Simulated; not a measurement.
# Be2ZnSe3: properties of a relaxed candidate, part 2 of 4

The task, for Be2ZnSe3: repeat the electronic structure at other levels of theory.

unnamed code; DFT PBE, scalar-relativistic, plane waves, PAW. The steps go on from the part before.

## Step 4: Eigenvalues a small step from each edge (r2SCAN)

input.yaml reads:

```yaml
crystal:
  lattice:
    - [-1.8871845406, 1.8871845406, 8.1287059405]
    - [1.8871845406, -1.8871845406, 8.1287059405]
    - [1.8871845406, 1.8871845406, -8.1287059405]
  atoms:
    - { symbol: Be, position: [0.827998996, 0.827998996, 0.0] }
    - { symbol: Be, position: [0.172001004, 0.172001004, 0.0] }
    - { symbol: Zn, position: [0.5, 0.5, 0.0] }
    - { symbol: Se, position: [0.4045472051, 0.9045472051, 0.5] }
    - { symbol: Se, position: [0.0954527949, 0.5954527949, 0.5] }
    - { symbol: Se, position: [0.75, 0.25, 0.5] }
basis:
  ecutwfc: 500
kpoints:
  mp_grid: { grid: [8, 8, 8] }
hamiltonian:
  xc: r2scan
scf:
  occupations: { method: gaussian, width: 0.02 }
output:
  forces: false
  stress: false
  eigenvalues: true
  eigenstates:
    kpoints:
      - [0.0, 0.0, 0.0]
      - [-0.006007095, 0.006007095, 0.006007095]
      - [0.006007095, -0.006007095, -0.006007095]
      - [0.006007095, -0.006007095, 0.006007095]
      - [-0.006007095, 0.006007095, -0.006007095]
      - [0.025874475, 0.025874475, -0.025874475]
      - [-0.025874475, -0.025874475, 0.025874475]
      - [0.0, 0.0, 0.008495315]
      - [0.0, 0.0, -0.008495315]
      - [0.014048359, 0.022543674, -0.014048359]
      - [-0.014048359, -0.022543674, 0.014048359]
      - [0.022543674, 0.014048359, -0.014048359]
      - [-0.022543674, -0.014048359, 0.014048359]
      - [0.014938635, 0.014938635, -0.008002239]
      - [-0.014938635, -0.014938635, 0.008002239]
      - [0.0, 0.0, 0.5]
      - [-0.006007095, 0.006007095, 0.506007095]
      - [0.006007095, -0.006007095, 0.493992905]
      - [0.006007095, -0.006007095, 0.506007095]
      - [-0.006007095, 0.006007095, 0.493992905]
      - [0.025874475, 0.025874475, 0.474125525]
      - [-0.025874475, -0.025874475, 0.525874475]
      - [0.0, 0.0, 0.508495315]
      - [0.0, 0.0, 0.491504685]
      - [0.014048359, 0.022543674, 0.485951641]
      - [-0.014048359, -0.022543674, 0.514048359]
      - [0.022543674, 0.014048359, 0.485951641]
      - [-0.022543674, -0.014048359, 0.514048359]
      - [0.014938635, 0.014938635, 0.491997761]
      - [-0.014938635, -0.014938635, 0.508002239]
    e_range: [-4.608692, 4.608692]
checkpoint:
  read: start.run
  write: ck
  compress: false
  write_wavefunctions: false
  write_every: 100000
```

On the command line:

```bash
$ dft run input.yaml --threads 1 --pin off --max-ram 2560MiB --backend cpu --events-out ev --progress --plain --runs-dir out
```

The log of the run, shortened:

```text
[...]
NSCF: frozen V_eff on 30 k-points
SCF converged after 3 iterations
Free energy (F): -19952.023097 eV
[...]
E sigma→0 (E₀):  -19952.023097 eV
Fermi energy:    8.063388 eV
[...]
--- Band table (eV; the first three rows and the last of 59) ---
[...]
```

It took 27 s on 1 thread of Intel Xeon 6975P-C (Granite Rapids), shared host; peak memory 0.74 GiB.

The search puts the valence top at k = (0.000, 0.000, 0.000) and the conduction bottom at (0.000, 0.000, 0.500), 3.11 eV apart.

Curvature masses (electron masses; step 0.02 1/Å; n/a where the band is flat or the point is no extremum):

| carrier | band | x | y | z | [110] | [101] | [011] | [111] |
| --- | --- | --- | --- | --- | --- | --- | --- | --- |
| hole | 32 | 4.03 | 4.03 | 0.59 | 0.61 | 1.03 | 1.03 | 0.61 |
| hole | 31 | 0.16 | 0.16 | 0.59 | 0.21 | 0.26 | 0.26 | 0.27 |
| electron | 33 | 0.43 | 0.43 | 0.28 | 0.90 | 0.34 | 0.34 | 0.52 |

Spin-orbit coupling is left out. With atoms this heavy it splits and remixes the bands at the edges, so these masses, of holes above all, would change.

## Step 5: Level of theory: HSE06

input.yaml reads:

```yaml
crystal:
  lattice:
    - [-1.8871845406, 1.8871845406, 8.1287059405]
    - [1.8871845406, -1.8871845406, 8.1287059405]
    - [1.8871845406, 1.8871845406, -8.1287059405]
  atoms:
    - { symbol: Be, position: [0.827998996, 0.827998996, 0.0] }
    - { symbol: Be, position: [0.172001004, 0.172001004, 0.0] }
    - { symbol: Zn, position: [0.5, 0.5, 0.0] }
    - { symbol: Se, position: [0.4045472051, 0.9045472051, 0.5] }
    - { symbol: Se, position: [0.0954527949, 0.5954527949, 0.5] }
    - { symbol: Se, position: [0.75, 0.25, 0.5] }
basis:
  ecutwfc: 420
kpoints:
  mp_grid: { grid: [6, 6, 6] }
  band_path:
    path:
      - [[0.0, 0.0, 0.0], [0.0, 0.0, 0.5], [0.25, 0.25, 0.25], [0.0, 0.5, 0.0], [0.0, 0.0, 0.0], [0.5, 0.5, -0.5], [0.26347491, 0.73652509, -0.26347491]]
      - [[-0.26347491, 0.26347491, 0.26347491], [0.0, 0.0, 0.0]]
      - [[0.0, 0.0, 0.5], [-0.02694982, 0.02694982, 0.5]]
      - [[0.5, 0.5, -0.02694982], [0.5, 0.5, -0.5]]
    npoints: 4
hamiltonian:
  xc: hse06
scf:
  occupations: { method: gaussian, width: 0.02 }
output:
  forces: true
  stress: true
  eigenvalues: true
  populations: true
  dos: { projected: true, de: 0.02 }
  bader: false
  write_density: true
  write_potential: true
  elf: true
  volumetric_format: npy
```

On the command line:

```bash
$ dft run input.yaml --threads 1 --pin off --max-ram 2560MiB --backend cpu --events-out ev --progress --plain --runs-dir out
```

The log of the run:

```text
Warning: output.stress: scf.convergence.dr2_threshold = 1e-7 eV (the SCF's general default) is looser than the 6e-10 eV advised for a printed stress (1e-10 eV for each atom of the cell: 6). What an SCF threshold leaves in a stress goes as its square root, and in the free energy as the threshold itself, and one threshold admits the most on a small cell: of the crystals measured, under no hybrid functional and no lock of the moments, on runs that ended without the residual-converged pass, on stresses that held no estimate of that error, the worst erred by over 100 MPa in a component at 1e-7 eV an atom and by under 5 at 1e-10. Set scf.convergence.dr2_threshold to 6e-10 eV or tighter. The threshold is an SCF's pass mark: one that does not reach it within its budget of iterations ends unconverged, or closes short of it on a stop that the run arms, and scf.convergence.dr2_threshold's page says what that costs each kind of run
Warning: output.stress: scf.exx.energy_threshold = 1e-6 eV is looser than the 6e-8 eV advised for a stress under a hybrid functional (1e-8 eV for each atom of the cell: 6). Every SCF of the exchange loop can meet its threshold on dr2 while the loop round them stops early: no threshold on dr2 bounds what that leaves in the stress. Set scf.exx.energy_threshold to 6e-8 eV or tighter. The threshold is the loop's pass mark: a loop that does not reach it within its budget of cycles ends unconverged, and scf.exx.energy_threshold's page has the law
Warning: RAYON_NUM_THREADS=1 ignored (pool sized by the plan → 1); use --threads N
basis.fft_grid_basis auto: the FFT boxes are laid along the combinations [[1, -1, 0], [0, 1, 0], [1, 0, 1]] of the cell's own vectors, 5.338, 8.556 and 3.774 Å long. The dense box has 36×60×27 points. Along the cell's own vectors, as sized, it would have 60×60×60, 3.70 times as many. Of the 8 symmetry operations that the crystal satisfies within crystal.symmetry.tolerance (time reversal apart; of a slab, those that keep its plane) the dense box along the cell's own vectors carries 8, and the one as laid loses 7 of those. basis.fft_grid_basis: typed keeps the cell's own vectors: state it where this run's energies or levels are differenced outside the engine with another run's, or held beside a run that keeps those vectors. Those combinations have planes normal to reciprocal vector 3, as the cell's own vectors have. Each planar average written beside output.write_density, output.write_potential has a row for each plane of the box: 27. The volumetric files lie along those combinations, not along the cell's own vectors: a cube or XSF file states them, and fields.json those of NumPy files.
[... 2 set-up lines as earlier in the session ...]
Pseudopotential: Be, paw, valence charge 2, recommended cutoff 420 eV (normal), Be.paw
Pseudopotential: Zn, paw, valence charge 12, recommended cutoff 420 eV (normal), Zn.paw
Pseudopotential: Se, paw, valence charge 16, recommended cutoff 420 eV (normal), Se.paw
Functional definition: HSE06
  parameter a = 0.25
  parameter omega = 0.11/bohr
  exchange = pbe_x - a*pbe_x_sr(omega) + a*exact_x_sr(omega)
  correlation = pbe_c
Crystal: 6 atoms, lattice volume = 115.800 Å³
Basis set: ecut = 420 eV, 2247 PW (Γ), FFT grids on a1−a2, a2, a1+a3, exchange–correlation on 72×120×54 points (8 copies of the dense FFT grid, shifted against one another)
Bands: 39, of which v1, the nominal top of the filled ones, is band 32 counted from 1 (31 counted from 0)
[... 2 set-up lines as earlier in the session ...]
k-points: 30 of 216 (time reversal used)
[... 4 set-up lines as earlier in the session ...]
PAW frozen core: Be, regenerated for the run's functional, and the local potential with it (the file was generated under x = pbe(κ = 0.804, μ = 0.2195149727645171), c = pbe(β = 0.06672455060314922))
PAW frozen core: Zn, regenerated for the run's functional, and the local potential with it (the file was generated under x = pbe(κ = 0.804, μ = 0.2195149727645171), c = pbe(β = 0.06672455060314922))
PAW frozen core: Se, regenerated for the run's functional, and the local potential with it (the file was generated under x = pbe(κ = 0.804, μ = 0.2195149727645171), c = pbe(β = 0.06672455060314922))
PAW one-centre angular grid: Be, 110 points (default); XC on 64 Gauss nodes
PAW one-centre angular grid: Zn, 590 points (default); XC on 64 Gauss nodes
PAW one-centre angular grid: Se, 590 points (default); XC on 64 Gauss nodes
[... 2 set-up lines as earlier in the session ...]
Functional: x = pbe(κ = 0.804, μ = 0.2195149727645171), c = pbe(β = 0.06672455060314922), warm-up for x = pbe(κ = 0.804, μ = 0.2195149727645171) + 0.25 (exact − pbe) at short range (hse, ω = 0.20786987370883472 Å⁻¹), c = pbe(β = 0.06672455060314922); HSE06 as pw.x's `hse` composes it (authors' and Libxc's form: `xc: wpbeh`)
SCF iter   1: F=—  HF=-19916.244439 eV  |F-HF|=—  |Δ(HF+E_count)|=         —  Δρ=1.44e-3  dr2=2.30e-3  ethr=1.77e-3  ⟨swp⟩=8.4  Hψ=5024  notcnv=0
preconditioner: auto → none  [insulator: Δε(μ)=2.646 eV  Ē_g=10.698 eV  σ=0.020 eV  W_gap=1.00  n_scr=26 (ndim 8)  ℏωp=20.1 eV  f_vac=0.038  D(μ)=0.00/eV (n_scr^D=0)]
SCF iter   2: F=—  HF=-19916.244387 eV  |F-HF|=—  |Δ(HF+E_count)|=   5.22e-5  Δρ=9.69e-4  dr2=1.49e-3  ethr=3.60e-6  ⟨swp⟩=5.3  Hψ=4363  notcnv=0  defer=11
iter 3 solved again at ethr=1.33e-7 eV; its pass at ethr=2.32e-6 eV (dr2=8.49e-5 eV) is discarded
SCF iter   3: F=-19916.243966 eV  HF=-19916.243953 eV  |F-HF|=1.32e-5  |Δ(HF+E_count)|=   4.34e-4  Δρ=2.38e-4  dr2=8.61e-5  ethr=1.33e-7  ⟨swp⟩=2.1  Hψ=5071  notcnv=0  defer=2
SCF 1 stopped early in 3 iterations: F = -19916.243966 eV  dr2 = 8.61e-5
```

Run time: 21 min. Hardware: 1 thread of Intel Xeon 6975P-C (Granite Rapids), shared host.

Time ran out before the run ended; nothing from it is used below.

[end of part 2 of 4]
